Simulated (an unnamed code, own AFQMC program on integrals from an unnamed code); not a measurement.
**The tin atom (triplet): AFQMC on the coupled-cluster ladder, def2-SVP**

How near does AFQMC come to the top of the ladder for the tin atom (triplet)?

The runs use the unnamed code, Gaussian basis, and an in-house AFQMC program on its integrals; all values are calculated; def2-SVP, frozen cores.

To be run: Full CI; PBE (unrestricted); r2SCAN (unrestricted); PBE0 (unrestricted); B3LYP (unrestricted); wB97M-V (unrestricted); B2PLYP (unrestricted); CCSD(T) on UHF; Full CI; Full CI (quintet); CCSDT(Q) on UHF; Phaseless AFQMC, CISD trial on UHF; Phaseless AFQMC, single-determinant trial on UHF; Free-projection AFQMC, CISD trial on UHF.

## Step 1: The atom

A free atom, in its lowest state of this spin that the program finds. No spin-orbit coupling is included. Elements past krypton take def2 core potentials.

1 atom, charge 0, spin multiplicity 3.

## Step 2: Full CI

The input, in.yaml:

```yaml
crystal:
  periodic: [false, false, false]
  atoms:
    - {symbol: Sn, position_ang: [0.000000, 0.000000, 0.000000]}
basis:
  gaussian: {orbitals: def2-SVP}
magnetization: {spin_polarized: false, initial_magnetization: 2}
correlation: {method: fci, electrons: outside_noble_gas}
```

Started as:

```console
dft run in.yaml --threads 1 --pin off --events-out ev --progress --plain --max-ram 24576MiB --backend cuda --devices 0, --max-vram 18GiB
```

Log:

```text
Functional definition: HF
  name "HF"
  cite "Fock, Z. Phys. 61, 126 (1930) doi:10.1007/BF01340294"
  parent pbe
  exchange = exact_x
  correlation = 0
218 factors; integrals over basis functions are off by at most 2.8e-8 eV
mean field evaluation 1: about -5804.9157 eV, gradient 2.9e0 eV
mean field evaluation 2: about -5804.9157 eV, gradient 2.9e0 eV
mean field evaluation 4: about -5805.0780 eV, gradient 3.5e-1 eV
mean field evaluation 8: about -5805.0788 eV, gradient 1.4e-3 eV
mean field evaluation 16: about -5805.0788 eV, gradient 1.0e-6 eV
mean field -5805.07882963 eV, -213.3327121652 hartree, gradient 4.1e-6 eV, S^2 2.000000; 3 other end points of the search recorded, 0 dependent functions left out
mean field evaluation 32: about -5805.0088 eV, gradient 3.3e0 eV
9 core orbitals not correlated: weight in the atoms' cores, before any rotation towards them, 1.000 or more for the frozen orbitals, at most 0.000 for the correlated occupied ones
reference -5805.07882963 eV, -213.3327121652 hartree; 3, 1 occupied and 14, 16 virtual orbitals, 218 factors
state -5806.48789769 eV, -213.3844944613 hartree
Total energy: -5806.48789769 eV, -213.3844944613 hartree
```

It took 29 s on 1 × NVIDIA H100 80GB HBM3 with 1 thread of AMD EPYC 7R13 (Zen 3), shared host; peak host memory 1.5 GiB.

From the report: 2,280 determinants, symmetry B2g.

## Step 3: PBE (unrestricted)

The input, in.yaml:

```yaml
crystal:
  periodic: [false, false, false]
  atoms:
    - {symbol: Sn, position_ang: [0.000000, 0.000000, 0.000000]}
basis:
  gaussian: {orbitals: def2-SVP}
magnetization: {spin_polarized: true, initial_magnetization: 2}
hamiltonian: {xc: {name: PBE}}
output: {orbitals: {seedname: orbitals}}
```

Started as:

```console
dft run in.yaml --threads 1 --pin off --events-out ev --progress --plain --max-ram 8192MiB --backend cpu
```

Log:

```text
Functional definition: PBE
  name "PBE"
  cite "Perdew, Burke & Ernzerhof, Phys. Rev. Lett. 77, 3865 (1996) doi:10.1103/PhysRevLett.77.3865"
  parent pbe
  parameter kappa = 0.804
  parameter beta = 0.06672455060314922
  exchange = pbe_x(kappa = kappa, mu = beta*pi^2/3)
  correlation = pbe_c(beta = beta)
291 factors; their error is unknown
mean field evaluation 1: about -5829.8306 eV, gradient 2.1e0 eV
mean field evaluation 2: about -5829.8739 eV, gradient 7.4e-1 eV
mean field evaluation 4: about -5829.8781 eV, gradient 1.7e-2 eV
mean field evaluation 8: about -5829.8763 eV, gradient 3.0e-5 eV
mean field evaluation 16: about -5829.8166 eV, gradient 2.2e0 eV
mean field -5829.87632667 eV, -214.2440033732 hartree, gradient 2.5e-5 eV, S^2 2.001725; 3 other end points of the search recorded, 0 dependent functions left out
reference -5829.87635176 eV, -214.2440042951 hartree; 12, 10 occupied and 14, 16 virtual orbitals, 291 factors
Total energy: -5829.87635176 eV, -214.2440042951 hartree
```

It took 0.67 s on 1 thread of AMD EPYC 7R13 (Zen 3), shared host; peak memory 1.5 GiB.

From the report: ⟨S²⟩ of the determinant 2.002 (pure triplet: 2.00).

## Step 4: r2SCAN (unrestricted)

in.yaml, as its differences from that of step 3:

```diff
@@ -7,3 +7,2 @@
 magnetization: {spin_polarized: true, initial_magnetization: 2}
-hamiltonian: {xc: {name: PBE}}
-output: {orbitals: {seedname: orbitals}}
+hamiltonian: {xc: {name: r2SCAN}}
```

Same command.

Log:

```text
Functional definition: r2SCAN
  name "r2SCAN"
  cite "Furness, Kaplan, Ning, Perdew & Sun, J. Phys. Chem. Lett. 11, 8208 (2020) doi:10.1021/acs.jpclett.0c02405"
  cite "Furness, Kaplan, Ning, Perdew & Sun, J. Phys. Chem. Lett. 11, 9248 (2020) doi:10.1021/acs.jpclett.0c03077"
  parent r2scan
  parameter k0 = 0.174
  parameter k1 = 0.065
  parameter a1 = 4.9479
  exchange = r2scan_x(k0 = k0, k1 = k1, a1 = a1)
  correlation = r2scan_c
291 factors; their error is unknown
mean field evaluation 1: about -5832.0481 eV, gradient 2.2e0 eV
mean field evaluation 2: about -5832.1035 eV, gradient 8.1e-1 eV
mean field evaluation 4: about -5832.1075 eV, gradient 3.4e-2 eV
mean field evaluation 8: about -5832.1067 eV, gradient 3.2e-4 eV
mean field evaluation 16: about -5832.1067 eV, gradient 4.0e-5 eV
mean field -5832.10668359 eV, -214.3259674779 hartree, gradient 1.9e-5 eV, S^2 2.004498; 3 other end points of the search recorded, 0 dependent functions left out
reference -5832.10669300 eV, -214.3259678240 hartree; 12, 10 occupied and 14, 16 virtual orbitals, 291 factors
Total energy: -5832.10669300 eV, -214.3259678240 hartree
```

Run time: 1.4 s. Hardware: 1 thread of AMD EPYC 7R13 (Zen 3), shared host; peak memory 1.5 GiB.

From the report: ⟨S²⟩ of the determinant 2.004 (pure triplet: 2.00).

## Step 5: PBE0 (unrestricted)

in.yaml, as its differences from that of step 4:

```diff
@@ -7,2 +7,3 @@
 magnetization: {spin_polarized: true, initial_magnetization: 2}
-hamiltonian: {xc: {name: r2SCAN}}
+hamiltonian: {xc: {name: PBE0}}
+output: {orbitals: {seedname: orbitals}}
```

Same command.

Log:

```text
Functional definition: PBE0
  name "PBE0"
  cite "Adamo & Barone, J. Chem. Phys. 110, 6158 (1999) doi:10.1063/1.478522"
  cite "Perdew, Burke & Ernzerhof, Phys. Rev. Lett. 77, 3865 (1996) doi:10.1103/PhysRevLett.77.3865"
  parent pbe
  parameter a = 0.25
  parameter kappa = 0.804
  parameter beta = 0.06672455060314922
  exchange = (1 - a)*pbe_x(kappa = kappa, mu = beta*pi^2/3) + a*exact_x
  correlation = pbe_c(beta = beta)
148 factors; integrals over basis functions are off by at most 1.8e-4 eV
mean field evaluation 1: about -5830.1201 eV, gradient 1.8e0 eV
mean field evaluation 2: about -5830.1542 eV, gradient 5.8e-1 eV
mean field evaluation 4: about -5830.1560 eV, gradient 2.7e-1 eV
mean field evaluation 8: about -5830.1562 eV, gradient 6.0e-5 eV
mean field evaluation 16: about -5830.0800 eV, gradient 2.5e0 eV
mean field -5830.15621978 eV, -214.2542892551 hartree, gradient 6.0e-5 eV, S^2 2.002905; 1 other end points of the search recorded, 0 dependent functions left out
reference -5830.15623856 eV, -214.2542899453 hartree; 12, 10 occupied and 14, 16 virtual orbitals, 148 factors
Total energy: -5830.15623856 eV, -214.2542899453 hartree
```

It took 0.55 s on 1 thread of AMD EPYC 7R13 (Zen 3), shared host; peak memory 1.5 GiB.

From the report: ⟨S²⟩ of the determinant 2.003 (pure triplet: 2.00).

## Step 6: B3LYP (unrestricted)

in.yaml, as its differences from that of step 5:

```diff
@@ -7,3 +7,2 @@
 magnetization: {spin_polarized: true, initial_magnetization: 2}
-hamiltonian: {xc: {name: PBE0}}
-output: {orbitals: {seedname: orbitals}}
+hamiltonian: {xc: {name: B3LYP}}
```

Launched as before.

Log, shortened:

```text
Functional definition: B3LYP
  name "B3LYP"
  cite "Stephens, Devlin, Chabalowski & Frisch, J. Phys. Chem. 98, 11623 (1994) doi:10.1021/j100096a001"
  cite "Becke, Phys. Rev. A 38, 3098 (1988) doi:10.1103/PhysRevA.38.3098"
  cite "Lee, Yang & Parr, Phys. Rev. B 37, 785 (1988) doi:10.1103/PhysRevB.37.785"
  cite "Vosko, Wilk & Nusair, Can. J. Phys. 58, 1200 (1980) doi:10.1139/p80-159"
[...]
148 factors; integrals over basis functions are off by at most 1.8e-4 eV
[...]
mean field -5832.00817749 eV, -214.3223474455 hartree, gradient 2.7e-5 eV, S^2 2.001793; 1 other end points of the search recorded, 0 dependent functions left out
reference -5832.00832322 eV, -214.3223528010 hartree; 12, 10 occupied and 14, 16 virtual orbitals, 148 factors
Total energy: -5832.00832322 eV, -214.3223528010 hartree
```

Run time: 0.61 s. Hardware: 1 thread of AMD EPYC 7R13 (Zen 3), shared host; peak memory 1.5 GiB.

From the report: ⟨S²⟩ of the determinant 2.002 (pure triplet: 2.00).

## Step 7: wB97M-V (unrestricted)

in.yaml, as its differences from that of step 6:

```diff
@@ -7,2 +7,3 @@
 magnetization: {spin_polarized: true, initial_magnetization: 2}
-hamiltonian: {xc: {name: B3LYP}}
+hamiltonian: {xc: {name: wB97M-V}}
+output: {orbitals: {seedname: orbitals}}
```

Same command.

Log, shortened:

```text
Functional definition: wB97M-V
  name "wB97M-V"
  cite "Mardirossian & Head-Gordon, J. Chem. Phys. 144, 214110 (2016) doi:10.1063/1.4952647"
  cite "Becke, J. Chem. Phys. 107, 8554 (1997) doi:10.1063/1.475007"
  cite "Vydrov & Van Voorhis, J. Chem. Phys. 133, 244103 (2010) doi:10.1063/1.3521275"
  # Of w^i u^j: cxij and so on, Table III.
[...]
  gx(w, u) = 1 - cx + cx01*u + cx10*w
  gss(w, u) = css00 + css04*u^4 + css10*w + css20*w^2 + css43*w^4*u^3
  gos(w, u) = cos00 + cos10*w + (cos20 + cos21*u)*w^2 + (cos60 + cos61*u)*w^6
[...]
      + integral(e_c_pw_mod_opposite_spin*gos(b97_w_opposite, b97_u_opposite)) + vv10(b, c)
148 factors; integrals over basis functions are off by at most 1.8e-4 eV
60 factors; integrals over basis functions are off by at most 9.1e-5 eV
[...]
mean field -5828.71207378 eV, -214.2012178683 hartree, gradient 3.7e-5 eV, S^2 2.002928; 0 other end points of the search recorded, 0 dependent functions left out
reference -5828.71209632 eV, -214.2012186969 hartree; 12, 10 occupied and 14, 16 virtual orbitals, 148 factors
Total energy: -5828.71209632 eV, -214.2012186969 hartree
```

It took 1.4 s on 1 thread of AMD EPYC 7R13 (Zen 3), shared host; peak memory 1.5 GiB.

From the report: ⟨S²⟩ of the determinant 2.003 (pure triplet: 2.00).

## Step 8: B2PLYP (unrestricted)

in.yaml, as its differences from that of step 7:

```diff
@@ -7,3 +7,3 @@
 magnetization: {spin_polarized: true, initial_magnetization: 2}
-hamiltonian: {xc: {name: wB97M-V}}
-output: {orbitals: {seedname: orbitals}}
+hamiltonian: {xc: {name: B2PLYP}}
+correlation: {electrons: outside_noble_gas}
```

The command is unchanged.

Log, shortened:

```text
Functional definition: B2PLYP
  name "B2PLYP"
  cite "Grimme, J. Chem. Phys. 124, 034108 (2006) doi:10.1063/1.2148954"
  cite "Becke, Phys. Rev. A 38, 3098 (1988) doi:10.1103/PhysRevA.38.3098"
  cite "Lee, Yang & Parr, Phys. Rev. B 37, 785 (1988) doi:10.1103/PhysRevB.37.785"
[...]
148 factors; integrals over basis functions are off by at most 1.8e-4 eV
[...]
mean field -5822.07067788 eV, -213.9571510708 hartree, gradient 1.2e-6 eV, S^2 2.003958; 0 other end points of the search recorded, 0 dependent functions left out
9 core orbitals not correlated: weight in the atoms' cores, before any rotation towards them, 1.000 or more for the frozen orbitals, at most 0.000 for the correlated occupied ones
reference -5822.07076975 eV, -213.9571544471 hartree; 3, 1 occupied and 14, 16 virtual orbitals, 148 factors
second order -1.19103080 eV of doubles, -0.00000000 eV of singles
Total energy: -5822.39234807 eV, -213.9689722322 hartree
```

Run time: 0.42 s. Hardware: 1 thread of AMD EPYC 7R13 (Zen 3), shared host; peak memory 1.5 GiB.

From the report: ⟨S²⟩ of the determinant 2.004 (pure triplet: 2.00).

## Step 9: CCSD(T) on UHF

The input, in.yaml:

```yaml
crystal:
  periodic: [false, false, false]
  atoms:
    - {symbol: Sn, position_ang: [0.000000, 0.000000, 0.000000]}
basis:
  gaussian: {orbitals: def2-SVP}
magnetization: {spin_polarized: true, initial_magnetization: 2}
correlation: {method: ccsd_t, electrons: outside_noble_gas, hamiltonian_folder: ham}
```

Started as:

```console
dft run in.yaml --threads 1 --pin off --events-out ev --progress --plain --max-ram 24576MiB --backend cuda --devices 0, --max-vram 18GiB
```

Log, shortened:

```text
Functional definition: HF
  name "HF"
  cite "Fock, Z. Phys. 61, 126 (1930) doi:10.1007/BF01340294"
  parent pbe
[...]
148 factors; integrals over basis functions are off by at most 1.8e-4 eV
[...]
mean field -5805.17192271 eV, -213.3361332727 hartree, gradient 2.0e-6 eV, S^2 2.009582; 4 other end points of the search recorded, 0 dependent functions left out
9 core orbitals not correlated: weight in the atoms' cores, before any rotation towards them, 1.000 or more for the frozen orbitals, at most 0.000 for the correlated occupied ones
reference -5805.17192271 eV, -213.3361332727 hartree; 3, 1 occupied and 14, 16 virtual orbitals, 148 factors
second order -0.93234487 eV of doubles, -0.00000000 eV of singles
cycle   1  -1.19254362 eV  change   -2.6e-1 eV  update   4.9e-2
[...]
cycle   9  -1.30981909 eV  change    9.4e-7 eV  update   1.3e-7
perturbative correction -0.01602202 eV, -0.0005887983 hartree
Total energy: -5806.49776382 eV, -213.3848570348 hartree
```

It took 24 s on 1 × NVIDIA H100 80GB HBM3 with 1 thread of AMD EPYC 7R13 (Zen 3), shared host; peak host memory 1.5 GiB.

From the report: ⟨S²⟩ of the determinant 2.010 (pure triplet: 2.00); correlation -1.3258 eV; T1 0.008; largest double amplitude 0.09.

This run also writes the integrals to the folder ham.

## Step 10: Full CI

The input, in.yaml:

```yaml
hamiltonian:
  integrals:
    folder: ../ham
correlation: {method: fci}
```

The command is unchanged.

Log:

```text
Functional definition: HF
  name "HF"
  cite "Fock, Z. Phys. 61, 126 (1930) doi:10.1007/BF01340294"
  parent pbe
  exchange = exact_x
  correlation = 0
reference -5805.17192271 eV, -213.3361332727 hartree; 3, 1 occupied and 14, 16 virtual orbitals, 148 factors
state -5806.50465827 eV, -213.3851104012 hartree
Total energy: -5806.50465827 eV, -213.3851104012 hartree
```

Wall time 15 s (1 × NVIDIA H100 80GB HBM3 with 1 thread of AMD EPYC 7R13 (Zen 3), shared host); peak host memory 1.5 GiB.

From the report: 1,445 determinants.

(Continued in part 2 of 2.)
